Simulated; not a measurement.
# GaP (singlet): one geometry, many settings, part 2 of 2

Gaussian basis; the settings change from run to run.

**7. CCSD(T) on RHF/pcseg-2**

Contents of in.yaml:

```yaml
crystal:
  periodic: [false, false, false]
  atoms:
    - {symbol: P, position_ang: [0.000000, 0.000000, 0.000000]}
    - {symbol: Ga, position_ang: [0.000000, 0.000000, 2.129300]}
basis:
  gaussian: {orbitals: pcseg-2}
magnetization: {spin_polarized: false}
correlation: {method: ccsd_t, electrons: outside_noble_gas}
output: {forces: true}
```

The run is started by

```
$ dft run in.yaml --threads 1 --pin off --events-out ev --progress --plain --max-ram 2393MiB
```

Standard output:

```text
Functional definition: HF
  name "HF"
  cite "Fock, Z. Phys. 61, 126 (1930) doi:10.1007/BF01340294"
  parent pbe
  exchange = exact_x
  correlation = 0
518 factors; integrals over basis functions are off by at most 1.1e-3 eV
mean field evaluation 1: about -61601.5592 eV, gradient 2.0e1 eV
mean field evaluation 2: about -61601.6121 eV, gradient 2.0e1 eV
mean field evaluation 4: about -61603.5371 eV, gradient 1.2e0 eV
mean field evaluation 8: about -61603.5521 eV, gradient 2.4e-1 eV
mean field evaluation 16: about -61603.5533 eV, gradient 2.8e-3 eV
mean field evaluation 32: about -61603.6906 eV, gradient 3.4e-6 eV
mean field evaluation 64: about -61603.5883 eV, gradient 1.3e0 eV
mean field evaluation 96: about -61603.5136 eV, gradient 6.9e-5 eV
mean field evaluation 128: about -61596.0060 eV, gradient 2.2e-3 eV
mean field evaluation 160: about -61603.6017 eV, gradient 3.5e0 eV
mean field evaluation 192: about -61603.6808 eV, gradient 4.2e-1 eV
mean field evaluation 224: about -61584.3228 eV, gradient 2.5e1 eV
mean field evaluation 256: about -61603.5136 eV, gradient 3.5e-4 eV
mean field evaluation 288: about -61603.5136 eV, gradient 3.3e-2 eV
mean field evaluation 320: about -61601.7004 eV, gradient 1.9e1 eV
mean field evaluation 352: about -61584.0899 eV, gradient 1.6e1 eV
mean field evaluation 384: about -61603.5136 eV, gradient 4.5e-4 eV
mean field evaluation 416: about -61603.5135 eV, gradient 9.4e-2 eV
mean field -61603.69055255 eV, -2263.8938713249 hartree, gradient 1.9e-6 eV, S^2 0.000000; 16 other end points of the search recorded, 0 dependent functions left out; unrestricted orbitals would lower it
determinant -61603.69055255 eV, -2263.8938713249 hartree, with singles and doubles -61609.44917042 eV, -2264.1054966282 hartree
determinant -61603.55326194 eV, -2263.8888259883 hartree, with singles and doubles -61609.53174806 eV, -2264.1085313008 hartree
determinant -61603.51359878 eV, -2263.8873683939 hartree, with singles and doubles -61608.79615383 eV, -2264.0814987114 hartree
determinant -61596.00595960 eV, -2263.6114677428 hartree, with singles and doubles -61601.33852546 eV, -2263.8074359237 hartree
determinant -61603.69055255 eV, -2263.8938713249 hartree, with singles and doubles -61609.53321160 eV, -2264.1085850849 hartree
determinant -61603.55326194 eV, -2263.8888259883 hartree, with singles and doubles -61609.48000226 eV, -2264.1066296776 hartree
mean field evaluation 448: about -61603.2198 eV, gradient 5.7e0 eV
mean field evaluation 480: about -61603.5533 eV, gradient 2.0e-3 eV
mean field evaluation 512: about -61604.9381 eV, gradient 2.0e-1 eV
mean field evaluation 544: about -61603.8063 eV, gradient 3.7e-2 eV
mean field evaluation 576: about -61601.0752 eV, gradient 1.5e1 eV
mean field evaluation 608: about -61603.6225 eV, gradient 6.9e0 eV
mean field evaluation 640: about -61605.1366 eV, gradient 3.1e-1 eV
mean field evaluation 672: about -61604.8305 eV, gradient 7.5e-3 eV
unrestricted determinant -61605.15513552 eV, -2263.9476937566 hartree, S^2 1.0632
19 core orbitals not correlated: weight in the atoms' cores, before any rotation towards them, 0.997 or more for the frozen orbitals, at most 0.002 for the correlated occupied ones
reference -61603.55326194 eV, -2263.8888259883 hartree; 4, 4 occupied and 54, 54 virtual orbitals, 518 factors
second order -5.35146545 eV of doubles, -0.00000000 eV of singles
cycle   1  -5.92673656 eV  change    3.8e-6 eV  update   2.4e-6
cycle   2  -5.92673697 eV  change   -4.1e-7 eV  update   1.7e-6
cycle   3  -5.92673476 eV  change    2.2e-6 eV  update   1.3e-6
cycle   4  -5.92673466 eV  change    1.0e-7 eV  update   1.1e-6
cycle   5  -5.92673444 eV  change    2.1e-7 eV  update   9.8e-7
perturbative correction -0.46557279 eV, -0.0171094845 hartree
the calculation of the forces begins
Total energy: -61609.94556918 eV, -2264.1237389464 hartree
Atom 0 at     0.000000     0.000000     0.000000 Å, force     0.000000     0.000000     0.175689 eV/Å
Atom 1 at     0.000000     0.000000     2.129300 Å, force    -0.000000    -0.000000    -0.175689 eV/Å
Dipole moment:    -0.005059     0.000001     0.589025 e Å
```

Wall time 18 s (1 thread of Arm Neoverse V2, shared host).

From the report: correlation -6.3923 eV; T1 0.048; largest double amplitude 0.14.

**8. HF/def2-SVP**

Contents of in.yaml:

```yaml
crystal:
  periodic: [false, false, false]
  atoms:
    - {symbol: P, position_ang: [0.000000, 0.000000, 0.000000]}
    - {symbol: Ga, position_ang: [0.000000, 0.000000, 2.129300]}
basis:
  gaussian: {orbitals: def2-SVP}
magnetization: {spin_polarized: false}
hamiltonian: {xc: hf}
output: {forces: true, orbitals: {seedname: orbitals}}
```

Same command.

Standard output:

```text
Functional definition: HF
  name "HF"
  cite "Fock, Z. Phys. 61, 126 (1930) doi:10.1007/BF01340294"
  parent pbe
  exchange = exact_x
  correlation = 0
477 factors; integrals over basis functions are off by at most 7.6e-4 eV
mean field evaluation 1: about -61591.5024 eV, gradient 1.8e1 eV
mean field evaluation 2: about -61591.5199 eV, gradient 1.9e1 eV
mean field evaluation 4: about -61593.3497 eV, gradient 1.3e0 eV
mean field evaluation 8: about -61593.3636 eV, gradient 1.2e-3 eV
mean field evaluation 16: about -61593.3636 eV, gradient 2.6e-4 eV
mean field evaluation 32: about -61593.5597 eV, gradient 8.3e-3 eV
mean field evaluation 64: about -61593.5494 eV, gradient 5.3e-1 eV
mean field evaluation 96: about -61574.9225 eV, gradient 1.8e1 eV
mean field evaluation 128: about -61591.5024 eV, gradient 1.8e1 eV
mean field -61593.55974757 eV, -2263.5215711087 hartree, gradient 3.5e-5 eV, S^2 0.000000; 6 other end points of the search recorded, 0 dependent functions left out
the calculation of the forces begins
reference -61593.55974757 eV, -2263.5215711087 hartree; 23, 23 occupied and 27, 27 virtual orbitals, 477 factors
Total energy: -61593.55974757 eV, -2263.5215711087 hartree
Atom 0 at     0.000000     0.000000     0.000000 Å, force    -0.000001    -0.000000    -2.302791 eV/Å
Atom 1 at     0.000000     0.000000     2.129300 Å, force     0.000001     0.000000     2.302791 eV/Å
Dipole moment:    -0.417185     0.000000     0.276642 e Å
```

Run time: 1.2 s. Hardware: 1 thread of Arm Neoverse V2, shared host.

**9. CCSD/x2c-TZVPPall**

Contents of in.yaml:

```yaml
crystal:
  periodic: [false, false, false]
  atoms:
    - {symbol: P, position_ang: [0.000000, 0.000000, 0.000000]}
    - {symbol: Ga, position_ang: [0.000000, 0.000000, 2.129300]}
basis:
  gaussian: {orbitals: x2c-TZVPPall}
magnetization: {spin_polarized: false}
hamiltonian: {xc: {name: PBE0}}
correlation: {method: ccsd, electrons: valence}
output: {forces: true}
```

Launched as before.

Standard output:

```text
Functional definition: PBE0
  name "PBE0"
  cite "Adamo & Barone, J. Chem. Phys. 110, 6158 (1999) doi:10.1063/1.478522"
  cite "Perdew, Burke & Ernzerhof, Phys. Rev. Lett. 77, 3865 (1996) doi:10.1103/PhysRevLett.77.3865"
  parent pbe
  parameter a = 0.25
  parameter kappa = 0.804
  parameter beta = 0.06672455060314922
  exchange = (1 - a)*pbe_x(kappa = kappa, mu = beta*pi^2/3) + a*exact_x
  correlation = pbe_c(beta = beta)
572 factors; integrals over basis functions are off by at most 1.1e-3 eV
mean field evaluation 1: about -62188.9256 eV, gradient 3.8e1 eV
mean field evaluation 2: about -62188.9619 eV, gradient 3.7e1 eV
mean field evaluation 4: about -62193.0264 eV, gradient 1.2e1 eV
mean field evaluation 8: about -62193.4969 eV, gradient 7.7e-1 eV
mean field evaluation 16: about -62193.5008 eV, gradient 3.8e-4 eV
mean field evaluation 32: about -62192.8369 eV, gradient 2.2e0 eV
mean field evaluation 64: about -62193.4929 eV, gradient 1.9e-1 eV
mean field evaluation 96: about -62193.5007 eV, gradient 5.7e-2 eV
mean field evaluation 128: about -62193.3818 eV, gradient 2.3e0 eV
mean field -62193.50079178 eV, -2285.5689978291 hartree, gradient 2.8e-6 eV, S^2 0.000000; 9 other end points of the search recorded, 0 dependent functions left out; unrestricted orbitals would lower it
mean field evaluation 160: about -62140.9376 eV, gradient 2.2e1 eV
unrestricted determinant -62142.97641968 eV, -2283.7122614010 hartree, S^2 1.0644
14 core orbitals not correlated: weight in the atoms' cores, before any rotation towards them, 1.000 or more for the frozen orbitals, at most 0.000 for the correlated occupied ones
reference -62140.77386890 eV, -2283.6313191528 hartree; 9, 9 occupied and 67, 67 virtual orbitals, 572 factors
second order -10.73293031 eV of doubles, -0.39282563 eV of singles
cycle   1  -9.73487616 eV  change     1.4e0 eV  update   1.7e-1
cycle   2  -10.36005742 eV  change   -6.3e-1 eV  update   7.6e-2
cycle   3  -10.49369157 eV  change   -1.3e-1 eV  update   2.7e-2
cycle   4  -10.49208874 eV  change    1.6e-3 eV  update   1.3e-2
cycle   5  -10.49535790 eV  change   -3.3e-3 eV  update   6.6e-3
cycle   6  -10.49586553 eV  change   -5.1e-4 eV  update   2.3e-3
cycle   7  -10.49398330 eV  change    1.9e-3 eV  update   9.2e-4
cycle   8  -10.49459847 eV  change   -6.2e-4 eV  update   3.4e-4
cycle   9  -10.49459674 eV  change    1.7e-6 eV  update   1.3e-4
cycle  10  -10.49449887 eV  change    9.8e-5 eV  update   5.0e-5
cycle  11  -10.49455217 eV  change   -5.3e-5 eV  update   2.3e-5
cycle  12  -10.49454743 eV  change    4.7e-6 eV  update   1.1e-5
cycle  13  -10.49455540 eV  change   -8.0e-6 eV  update   4.8e-6
cycle  14  -10.49455852 eV  change   -3.1e-6 eV  update   1.9e-6
cycle  15  -10.49455533 eV  change    3.2e-6 eV  update   7.8e-7
cycle  16  -10.49455563 eV  change   -3.0e-7 eV  update   3.9e-7
cycle  17  -10.49455565 eV  change   -1.4e-8 eV  update   1.3e-7
cycle  18  -10.49455565 eV  change   4.2e-10 eV  update   5.3e-8
cycle  19  -10.49455567 eV  change   -2.3e-8 eV  update   3.1e-8
WARN: the results are in doubt because among natural orbitals full CI differs from the method by -0.135 eV
the calculation of the forces begins
the multipliers restart with 30 DIIS vectors
Total energy: -62151.26842457 eV, -2284.0169869602 hartree
Relativity: scalar
Atom 0 at     0.000000     0.000000     0.000000 Å, force     0.000000    -0.000000     0.580424 eV/Å
Atom 1 at     0.000000     0.000000     2.129300 Å, force    -0.000000    -0.000000    -0.580424 eV/Å
Dipole moment:     0.000000    -0.000000     0.638108 e Å
In doubt: among natural orbitals full CI differs from the method by -0.135 eV
```

Run time: 71 s. Hardware: 1 thread of Arm Neoverse V2, shared host; peak memory 0.36 GiB.

From the report: correlation -10.4946 eV; T1 0.011; largest double amplitude 0.13. The orbitals are Kohn-Sham ones, so correlation energy and T1 don't compare with those on Hartree-Fock orbitals. The program marks this result as in doubt; its last lines say why.

**10. BCCD on RHF/cc-pVDZ**

Contents of in.yaml:

```yaml
crystal:
  periodic: [false, false, false]
  atoms:
    - {symbol: P, position_ang: [0.000000, 0.000000, 0.000000]}
    - {symbol: Ga, position_ang: [0.000000, 0.000000, 2.129300]}
basis:
  gaussian: {orbitals: cc-pVDZ}
magnetization: {spin_polarized: false}
correlation: {method: bccd, electrons: all}
```

Same command.

Standard output:

```text
Functional definition: HF
  name "HF"
  cite "Fock, Z. Phys. 61, 126 (1930) doi:10.1007/BF01340294"
  parent pbe
  exchange = exact_x
  correlation = 0
516 factors; integrals over basis functions are off by at most 6.8e-4 eV
mean field evaluation 1: about -61600.3752 eV, gradient 1.8e1 eV
mean field evaluation 2: about -61600.4426 eV, gradient 1.8e1 eV
mean field evaluation 4: about -61602.2950 eV, gradient 1.1e0 eV
mean field evaluation 8: about -61602.3077 eV, gradient 7.1e-4 eV
mean field evaluation 16: about -61602.3515 eV, gradient 1.0e0 eV
mean field evaluation 32: about -61602.3073 eV, gradient 1.9e-1 eV
mean field evaluation 64: about -61600.8353 eV, gradient 1.4e1 eV
mean field evaluation 96: about -61602.3391 eV, gradient 1.2e-3 eV
mean field evaluation 128: about -61595.3254 eV, gradient 4.7e0 eV
mean field evaluation 160: about -61597.2154 eV, gradient 2.8e1 eV
mean field evaluation 192: about -61602.3376 eV, gradient 1.7e-1 eV
mean field evaluation 224: about -61602.3386 eV, gradient 1.6e-1 eV
mean field evaluation 256: about -61602.3373 eV, gradient 4.6e-1 eV
mean field evaluation 288: about -61582.3309 eV, gradient 2.0e1 eV
mean field evaluation 320: about -61602.3391 eV, gradient 3.2e-3 eV
mean field evaluation 352: about -61602.2681 eV, gradient 7.4e-1 eV
mean field -61602.48595201 eV, -2263.8496030717 hartree, gradient 1.8e-6 eV, S^2 0.000000; 15 other end points of the search recorded, 0 dependent functions left out; unrestricted orbitals would lower it
mean field evaluation 384: about -61602.4859 eV, gradient 1.1e-2 eV
determinant -61602.48595201 eV, -2263.8496030717 hartree, with singles and doubles -61608.33934637 eV, -2264.0647113467 hartree
determinant -61602.33908466 eV, -2263.8442057962 hartree, with singles and doubles -61607.68969479 eV, -2264.0408370915 hartree
determinant -61602.30768814 eV, -2263.8430519951 hartree, with singles and doubles -61608.43712836 eV, -2264.0683047685 hartree
determinant -61594.61566905 eV, -2263.5603755076 hartree, with singles and doubles -61599.96170697 eV, -2263.7568387775 hartree
determinant -61602.48595201 eV, -2263.8496030717 hartree, with singles and doubles -61608.51182647 eV, -2264.0710498736 hartree
determinant -61602.30768814 eV, -2263.8430519951 hartree, with singles and doubles -61608.43664987 eV, -2264.0682871844 hartree
mean field evaluation 416: about -61602.5196 eV, gradient 1.4e0 eV
mean field evaluation 448: about -61603.7685 eV, gradient 8.6e-2 eV
mean field evaluation 480: about -61602.4760 eV, gradient 5.6e-1 eV
mean field evaluation 512: about -61602.3077 eV, gradient 2.5e-2 eV
mean field evaluation 544: about -61603.8838 eV, gradient 1.2e0 eV
mean field evaluation 576: about -61603.9224 eV, gradient 9.9e-2 eV
mean field evaluation 608: about -61603.9219 eV, gradient 3.5e-1 eV
mean field evaluation 640: about -61602.4772 eV, gradient 5.2e0 eV
unrestricted determinant -61603.92646846 eV, -2263.9025410749 hartree, S^2 1.0600
reference -61602.30768814 eV, -2263.8430519951 hartree; 23, 23 occupied and 22, 22 virtual orbitals, 516 factors
second order -5.56386692 eV of doubles, -0.00000000 eV of singles
cycle   1  -6.03299777 eV  change    9.6e-2 eV  update   3.2e-2
cycle   2  -6.06169160 eV  change   -2.9e-2 eV  update   1.2e-2
cycle   3  -6.06428000 eV  change   -2.6e-3 eV  update   4.0e-3
cycle   4  -6.05888047 eV  change    5.4e-3 eV  update   1.6e-3
cycle   5  -6.05769415 eV  change    1.2e-3 eV  update   8.6e-4
cycle   6  -6.05718090 eV  change    5.1e-4 eV  update   4.5e-4
cycle   7  -6.05714886 eV  change    3.2e-5 eV  update   1.1e-4
cycle   8  -6.05711480 eV  change    3.4e-5 eV  update   2.6e-5
cycle   9  -6.05711275 eV  change    2.0e-6 eV  update   1.1e-5
WARN: the results are in doubt because among natural orbitals full CI differs from the method by -0.183 eV
Total energy: -61608.36480089 eV, -2264.0656467832 hartree
In doubt: among natural orbitals full CI differs from the method by -0.183 eV
```

It took 13 s on 1 thread of Arm Neoverse V2, shared host.

From the report: correlation -6.0571 eV; largest double amplitude 0.14. Mind the lines of doubt at the end of the log.

**11. The runs in one table**

 † marks a result that the program doubts.

```tsv
level	correlated	functions	energy (eV)	time
HF/aug-cc-pVDZ		63	-61602.5766	2.6 s
CCSDT(Q) on RHF/6-31G	outside noble gas	42	-61596.9674	7 s
HF/aug-cc-pVDZ		63	-61602.5766	2.3 s
CCSDT(Q) on RHF/def2-mTZVP (beside a point charge) †	outside noble gas	58	-61609.2880	28 s
BCCD on RHF/6-31G* †	valence	54	-61604.6913	12 s
CCSD(T) on RHF/pcseg-2	outside noble gas	77	-61609.9456	18 s
HF/def2-SVP		50	-61593.5597	1.2 s
CCSD/x2c-TZVPPall (on PBE0 orbitals) †	valence	90	-62151.2684	71 s
BCCD on RHF/cc-pVDZ †	all	45	-61608.3648	13 s
```

**12. Summary of results**

This closing draws on all 2 parts.

```
quantity                                         value
    runs                                             9
quickest                            HF/def2-SVP, 1.2 s
 slowest  CCSD/x2c-TZVPPall (on PBE0 orbitals) †, 71 s
```

What this shows: Total energies in different bases, with other cores or another treatment of relativity can't be set against each other. CCSD/x2c-TZVPPall (on PBE0 orbitals) † took 61 times as long as HF/def2-SVP; the jobs differ in more than the method.
